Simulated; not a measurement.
**C₂H₉BFP: a spread of methods and bases**

How do the results and run time of C₂H₉BFP respond when the settings are drawn wide?

Computed with an electronic-structure code, Gaussian basis. Level: the settings change from run to run.

## 1. The molecule

An earlier PBE0-D4 in a triple-zeta def2 set relaxation fixed the geometry.

14 atoms, charge 0, spin multiplicity 1.

Atoms are counted from 1 here; the program's logs count them from 0.

Bond lengths: C1–B2 1.565 Å, C1–H6 1.098 Å, C1–H7 1.092 Å, C1–H8 1.092 Å, B2–C3 1.565 Å, B2–F4 1.342 Å, C3–H9 1.098 Å, C3–H10 1.092 Å, C3–H11 1.092 Å, P5–H12 1.419 Å, P5–H13 1.418 Å, P5–H14 1.418 Å. Angles: B2–C1–H6 108.3°, B2–C1–H7 112.4°, B2–C1–H8 112.9°, H6–C1–H7 106.4°, H6–C1–H8 107.1°, H7–C1–H8 109.4°, C1–B2–C3 124.9°, C1–B2–F4 117.4°, C3–B2–F4 117.4°, B2–C3–H9 108.3°, B2–C3–H10 112.9°, B2–C3–H11 112.4°, H9–C3–H10 107.1°, H9–C3–H11 106.4°, H10–C3–H11 109.4°, H12–P5–H13 93.9°, H12–P5–H14 93.9°, H13–P5–H14 93.8°.

As a file:

| atom | x (Å) | y (Å) | z (Å) |
| --- | --- | --- | --- |
| C1 | -1.68430 | 0.43786 | 0.56831 |
| B2 | -0.26818 | 0.94326 | 0.13600 |
| C3 | 0.95649 | 1.10402 | 1.09628 |
| F4 | -0.13148 | 1.39696 | -1.11999 |
| P5 | 0.70818 | -1.82857 | -1.23126 |
| H6 | -2.20951 | 1.26537 | 1.06373 |
| H7 | -1.63279 | -0.37439 | 1.29606 |
| H8 | -2.30021 | 0.12738 | -0.27780 |
| H9 | 0.82515 | 2.03080 | 1.67064 |
| H10 | 1.90526 | 1.18850 | 0.56303 |
| H11 | 1.02242 | 0.29527 | 1.82677 |
| H12 | 1.05065 | -3.20545 | -1.20672 |
| H13 | 1.85672 | -1.45685 | -1.97471 |
| H14 | -0.11132 | -1.95346 | -2.38141 |

## 2. r2SCAN50/cc-pVDZ

Options: multiplicity 3, D4 dispersion, the search for lower states set to full.

File in.yaml:

```yaml
crystal:
  periodic: [false, false, false]
  atoms:
    - {symbol: C, position_ang: [-1.684296, 0.437857, 0.568309]}
    - {symbol: B, position_ang: [-0.268178, 0.943259, 0.135998]}
    - {symbol: C, position_ang: [0.956494, 1.104019, 1.096275]}
    - {symbol: F, position_ang: [-0.131483, 1.396961, -1.119993]}
    - {symbol: P, position_ang: [0.708179, -1.828571, -1.231263]}
    - {symbol: H, position_ang: [-2.209505, 1.265372, 1.063728]}
    - {symbol: H, position_ang: [-1.632792, -0.374393, 1.296063]}
    - {symbol: H, position_ang: [-2.300205, 0.127382, -0.277799]}
    - {symbol: H, position_ang: [0.825154, 2.030798, 1.670640]}
    - {symbol: H, position_ang: [1.905261, 1.188505, 0.563028]}
    - {symbol: H, position_ang: [1.022419, 0.295273, 1.826768]}
    - {symbol: H, position_ang: [1.050650, -3.205449, -1.206724]}
    - {symbol: H, position_ang: [1.856725, -1.456846, -1.974713]}
    - {symbol: H, position_ang: [-0.111325, -1.953464, -2.381412]}
basis:
  gaussian: {orbitals: cc-pVDZ}
magnetization: {spin_polarized: true, initial_magnetization: 2}
hamiltonian: {xc: {name: r2SCAN50}, dispersion: d4}
scf: {lower_state_search: full}
output: {forces: true}
```

On the command line:

```sh
dft run in.yaml --threads 4 --pin off --events-out ev --progress --plain --max-ram 10444MiB
```

What it wrote, cut to the lines that bear on the results:

```text
Functional definition: r2SCAN50
  name "r2SCAN50"
  cite "Bursch, Neugebauer, Ehlert & Grimme, J. Chem. Phys. 156, 134105 (2022) doi:10.1063/5.0086040"
  cite "Furness, Kaplan, Ning, Perdew & Sun, J. Phys. Chem. Lett. 11, 8208 (2020) doi:10.1021/acs.jpclett.0c02405"
  cite "Furness, Kaplan, Ning, Perdew & Sun, J. Phys. Chem. Lett. 11, 9248 (2020) doi:10.1021/acs.jpclett.0c03077"
  parent r2scan
[...]
1099 factors; integrals over basis functions are off by at most 1.0e-3 eV
[...]
mean field -14893.84749144 eV, -547.3387998978 hartree, gradient 2.6e-8 eV, S^2 2.008054; 11 other end points of the search recorded, 0 dependent functions left out
[...]
reference -14893.84749943 eV, -547.3388001916 hartree; 26, 24 occupied and 93, 95 virtual orbitals, 1099 factors
Total energy: -14893.93295001 eV, -547.3419404424 hartree
Atom 0 at    -1.684296     0.437857     0.568309 Å, force     0.105201    -0.056389    -0.022560 eV/Å
Atom 1 at    -0.268178     0.943259     0.135998 Å, force     0.107963    -0.165336    -0.301582 eV/Å
Atom 2 at     0.956494     1.104019     1.096275 Å, force    -0.051745    -0.092592    -0.052802 eV/Å
Atom 3 at    -0.131483     1.396961    -1.119993 Å, force    -0.120961     0.503333    -0.040984 eV/Å
Atom 4 at     0.708179    -1.828571    -1.231263 Å, force    -0.477535     2.467674    -1.069475 eV/Å
Atom 5 at    -2.209505     1.265372     1.063728 Å, force     0.020382    -0.026895     0.006731 eV/Å
Atom 6 at    -1.632792    -0.374393     1.296063 Å, force    -0.025709    -0.010085     0.035955 eV/Å
Atom 7 at    -2.300205     0.127382    -0.277799 Å, force     0.003967     0.026405    -0.008764 eV/Å
Atom 8 at     0.825154     2.030798     1.670640 Å, force    -0.006316    -0.033013     0.003048 eV/Å
Atom 9 at     1.905261     1.188505     0.563028 Å, force    -0.013442     0.022447    -0.012287 eV/Å
Atom 10 at     1.022419     0.295273     1.826768 Å, force     0.011966    -0.000158     0.044418 eV/Å
Atom 11 at     1.050650    -3.205449    -1.206724 Å, force     0.764130    -3.011943     0.104569 eV/Å
Atom 12 at     1.856725    -1.456846    -1.974713 Å, force     0.761070     0.405994     0.825985 eV/Å
Atom 13 at    -0.111325    -1.953464    -2.381412 Å, force    -1.078972    -0.029442     0.487748 eV/Å
Dipole moment:    -0.001906    -0.128323     0.163445 e Å
```

Run time: 54 s. Hardware: 4 threads of Arm Neoverse V1, shared host; peak memory 0.59 GiB.

Largest force 3.109 eV/Å, dipole 1.00 D, ⟨S²⟩ 2.008.

## 3. wB97X/STO-3G

Set apart from the defaults: charge +1, multiplicity 2, density fitting with cc-pVTZ-jkfit.

Edit in.yaml of step 2 so:

```diff
@@ -18,6 +18,5 @@
 basis:
-  gaussian: {orbitals: cc-pVDZ}
-magnetization: {spin_polarized: true, initial_magnetization: 2}
-hamiltonian: {xc: {name: r2SCAN50}, dispersion: d4}
-scf: {lower_state_search: full}
-output: {forces: true}
+  gaussian: {orbitals: STO-3G, fitting: {mean_field: cc-pVTZ-jkfit}}
+total_charge: 1
+magnetization: {spin_polarized: true, initial_magnetization: 1}
+hamiltonian: {xc: {name: wB97X}}
```

The command is unchanged.

What it wrote, cut to the lines that bear on the results:

```text
Functional definition: wB97X
  name "wB97X"
  cite "Chai & Head-Gordon, J. Chem. Phys. 128, 084106 (2008) doi:10.1063/1.2834918"
  cite "Becke, J. Chem. Phys. 107, 8554 (1997) doi:10.1063/1.475007"
[...]
  # The coefficients of nought are those of the uniform gas.
[...]
      + exact_x_lr(omega)
[...]
      + integral(e_c_pw_opposite_spin*poly(b97_u_opposite, 1, cos1, cos2, cos3, cos4))
707 factors; integrals over basis functions are off by at most 1.1e-3 eV
707 factors; integrals over basis functions are off by at most 3.1e-7 eV
[...]
mean field -14716.83932794 eV, -540.8338698699 hartree, gradient 1.9e-5 eV, S^2 0.753321; 0 other end points of the search recorded, 0 dependent functions left out
reference -14716.83930484 eV, -540.8338690209 hartree; 25, 24 occupied and 13, 14 virtual orbitals, 707 factors
Total energy: -14716.83930484 eV, -540.8338690209 hartree
```

Wall time 3 s (4 threads of Arm Neoverse V1, shared host).

⟨S²⟩ 0.753.

## 4. r2SCANh/x2c-TZVPPall

Set apart from the defaults: charge -1, multiplicity 2, atoms shaken by 0.03 Å, D3(BJ) dispersion, high accuracy.

File in.yaml:

```yaml
crystal:
  periodic: [false, false, false]
  atoms:
    - {symbol: C, position_ang: [-1.675794, 0.443186, 0.536662]}
    - {symbol: B, position_ang: [-0.277213, 0.952857, 0.115427]}
    - {symbol: C, position_ang: [0.919733, 1.100045, 1.119969]}
    - {symbol: F, position_ang: [-0.111670, 1.385838, -1.126194]}
    - {symbol: P, position_ang: [0.699475, -1.877160, -1.215990]}
    - {symbol: H, position_ang: [-2.187457, 1.250242, 1.067573]}
    - {symbol: H, position_ang: [-1.642472, -0.398670, 1.268307]}
    - {symbol: H, position_ang: [-2.251167, 0.121427, -0.279947]}
    - {symbol: H, position_ang: [0.831238, 2.016253, 1.635793]}
    - {symbol: H, position_ang: [1.935199, 1.223333, 0.581487]}
    - {symbol: H, position_ang: [1.036993, 0.330334, 1.796605]}
    - {symbol: H, position_ang: [1.013757, -3.223437, -1.213178]}
    - {symbol: H, position_ang: [1.874739, -1.457230, -1.977199]}
    - {symbol: H, position_ang: [-0.103598, -1.914953, -2.421848]}
basis:
  gaussian: {orbitals: x2c-TZVPPall}
total_charge: -1
magnetization: {spin_polarized: true, initial_magnetization: 1}
hamiltonian: {xc: {name: r2SCANh}, dispersion: d3bj}
accuracy: high
output: {forces: true}
```

Same command.

What it wrote, cut to the lines that bear on the results:

```text
Warning: the engine holds no damping parameters fitted to this dispersion correction and functional, so the run takes those fitted to r2scanh beside the three-body term, which d3bj leaves out (hamiltonian.dispersion, under Limitations)
Functional definition: r2SCANh
  name "r2SCANh"
  cite "Bursch, Neugebauer, Ehlert & Grimme, J. Chem. Phys. 156, 134105 (2022) doi:10.1063/5.0086040"
  cite "Furness, Kaplan, Ning, Perdew & Sun, J. Phys. Chem. Lett. 11, 8208 (2020) doi:10.1021/acs.jpclett.0c02405"
  cite "Furness, Kaplan, Ning, Perdew & Sun, J. Phys. Chem. Lett. 11, 9248 (2020) doi:10.1021/acs.jpclett.0c03077"
  parent r2scan
[...]
5246 factors; integrals over basis functions are off by at most 2.4e-8 eV
[...]
mean field -14926.77108334 eV, -548.5487195837 hartree, gradient 6.6e-8 eV, S^2 0.755990; 9 other end points of the search recorded, 0 dependent functions left out
[...]
reference -14926.77108685 eV, -548.5487197129 hartree; 26, 25 occupied and 266, 267 virtual orbitals, 5246 factors
[...]
Atom 3 at    -0.111670     1.385838    -1.126194 Å, force     0.259433     1.014976    -2.400987 eV/Å
Atom 4 at     0.699475    -1.877160    -1.215990 Å, force    -1.712829     1.100026     0.442203 eV/Å
Atom 5 at    -2.187457     1.250242     1.067573 Å, force    -0.388867    -0.113487    -0.041086 eV/Å
Atom 6 at    -1.642472    -0.398670     1.268307 Å, force     0.135883     0.095608    -0.256454 eV/Å
Atom 7 at    -2.251167     0.121427    -0.279947 Å, force    -1.056675    -0.420562    -1.308423 eV/Å
Atom 8 at     0.831238     2.016253     1.635793 Å, force    -0.041628     1.142165     1.100563 eV/Å
Atom 9 at     1.935199     1.223333     0.581487 Å, force    -1.253631    -0.336383     0.450215 eV/Å
Atom 10 at     1.036993     0.330334     1.796605 Å, force     0.075696    -1.871915     1.714584 eV/Å
Atom 11 at     1.013757    -3.223437    -1.213178 Å, force     0.674594    -1.003949    -0.574944 eV/Å
Atom 12 at     1.874739    -1.457230    -1.977199 Å, force     0.555450    -0.089825    -0.070813 eV/Å
Atom 13 at    -0.103598    -1.914953    -2.421848 Å, force     0.261415    -0.120092     0.555304 eV/Å
Dipole moment:    -0.062937     0.053253     0.045827 e Å
```

Run time: 2.7 min. Hardware: 4 threads of Arm Neoverse V1, shared host; peak memory 3.1 GiB.

Largest force 3.589 eV/Å, ⟨S²⟩ 0.756.

## 5. PBEsol/def2-SVPD

File in.yaml:

```yaml
crystal:
  periodic: [false, false, false]
  atoms:
    - {symbol: C, position_ang: [-1.684296, 0.437857, 0.568309]}
    - {symbol: B, position_ang: [-0.268178, 0.943259, 0.135998]}
    - {symbol: C, position_ang: [0.956494, 1.104019, 1.096275]}
    - {symbol: F, position_ang: [-0.131483, 1.396961, -1.119993]}
    - {symbol: P, position_ang: [0.708179, -1.828571, -1.231263]}
    - {symbol: H, position_ang: [-2.209505, 1.265372, 1.063728]}
    - {symbol: H, position_ang: [-1.632792, -0.374393, 1.296063]}
    - {symbol: H, position_ang: [-2.300205, 0.127382, -0.277799]}
    - {symbol: H, position_ang: [0.825154, 2.030798, 1.670640]}
    - {symbol: H, position_ang: [1.905261, 1.188505, 0.563028]}
    - {symbol: H, position_ang: [1.022419, 0.295273, 1.826768]}
    - {symbol: H, position_ang: [1.050650, -3.205449, -1.206724]}
    - {symbol: H, position_ang: [1.856725, -1.456846, -1.974713]}
    - {symbol: H, position_ang: [-0.111325, -1.953464, -2.381412]}
basis:
  gaussian: {orbitals: def2-SVPD}
hamiltonian: {xc: {name: PBEsol}}
output: {forces: true}
```

The command is unchanged.

What it wrote, cut to the lines that bear on the results:

```text
Functional definition: PBEsol
  name "PBEsol"
  cite "Perdew et al., Phys. Rev. Lett. 100, 136406 (2008) doi:10.1103/PhysRevLett.100.136406"
  cite "Perdew, Burke & Ernzerhof, Phys. Rev. Lett. 77, 3865 (1996) doi:10.1103/PhysRevLett.77.3865"
  parent pbesol
[...]
1491 factors; their error is unknown
[...]
mean field -14848.68224722 eV, -545.6790077872 hartree, gradient 5.2e-5 eV, S^2 0.000000; 0 other end points of the search recorded, 0 dependent functions left out
[...]
reference -14848.68230487 eV, -545.6790099056 hartree; 25, 25 occupied and 154, 154 virtual orbitals, 1491 factors
Total energy: -14848.68230487 eV, -545.6790099056 hartree
Atom 0 at    -1.684296     0.437857     0.568309 Å, force     0.407070     0.129006    -0.164421 eV/Å
Atom 1 at    -0.268178     0.943259     0.135998 Å, force    -0.025080    -0.245726     0.435926 eV/Å
[...]
Atom 4 at     0.708179    -1.828571    -1.231263 Å, force    -0.256409     0.460142     0.680480 eV/Å
Atom 5 at    -2.209505     1.265372     1.063728 Å, force    -0.247605     0.405838     0.245428 eV/Å
Atom 6 at    -1.632792    -0.374393     1.296063 Å, force     0.037836    -0.417938     0.389435 eV/Å
Atom 7 at    -2.300205     0.127382    -0.277799 Å, force    -0.314878    -0.148199    -0.453683 eV/Å
Atom 8 at     0.825154     2.030798     1.670640 Å, force    -0.073414     0.449720     0.280327 eV/Å
Atom 9 at     1.905261     1.188505     0.563028 Å, force     0.487782     0.054464    -0.293177 eV/Å
Atom 10 at     1.022419     0.295273     1.826768 Å, force     0.019272    -0.422657     0.385629 eV/Å
Atom 11 at     1.050650    -3.205449    -1.206724 Å, force     0.114390    -0.433675    -0.024391 eV/Å
Atom 12 at     1.856725    -1.456846    -1.974713 Å, force     0.352653     0.088167    -0.254955 eV/Å
Atom 13 at    -0.111325    -1.953464    -2.381412 Å, force    -0.229932    -0.058931    -0.375238 eV/Å
Dipole moment:     0.033939    -0.218250     0.109421 e Å
```

Run time: 2.1 s. Hardware: 4 threads of Arm Neoverse V1, shared host.

Largest force 0.861 eV/Å, dipole 1.18 D.

(Continued in part 2 of 2.)
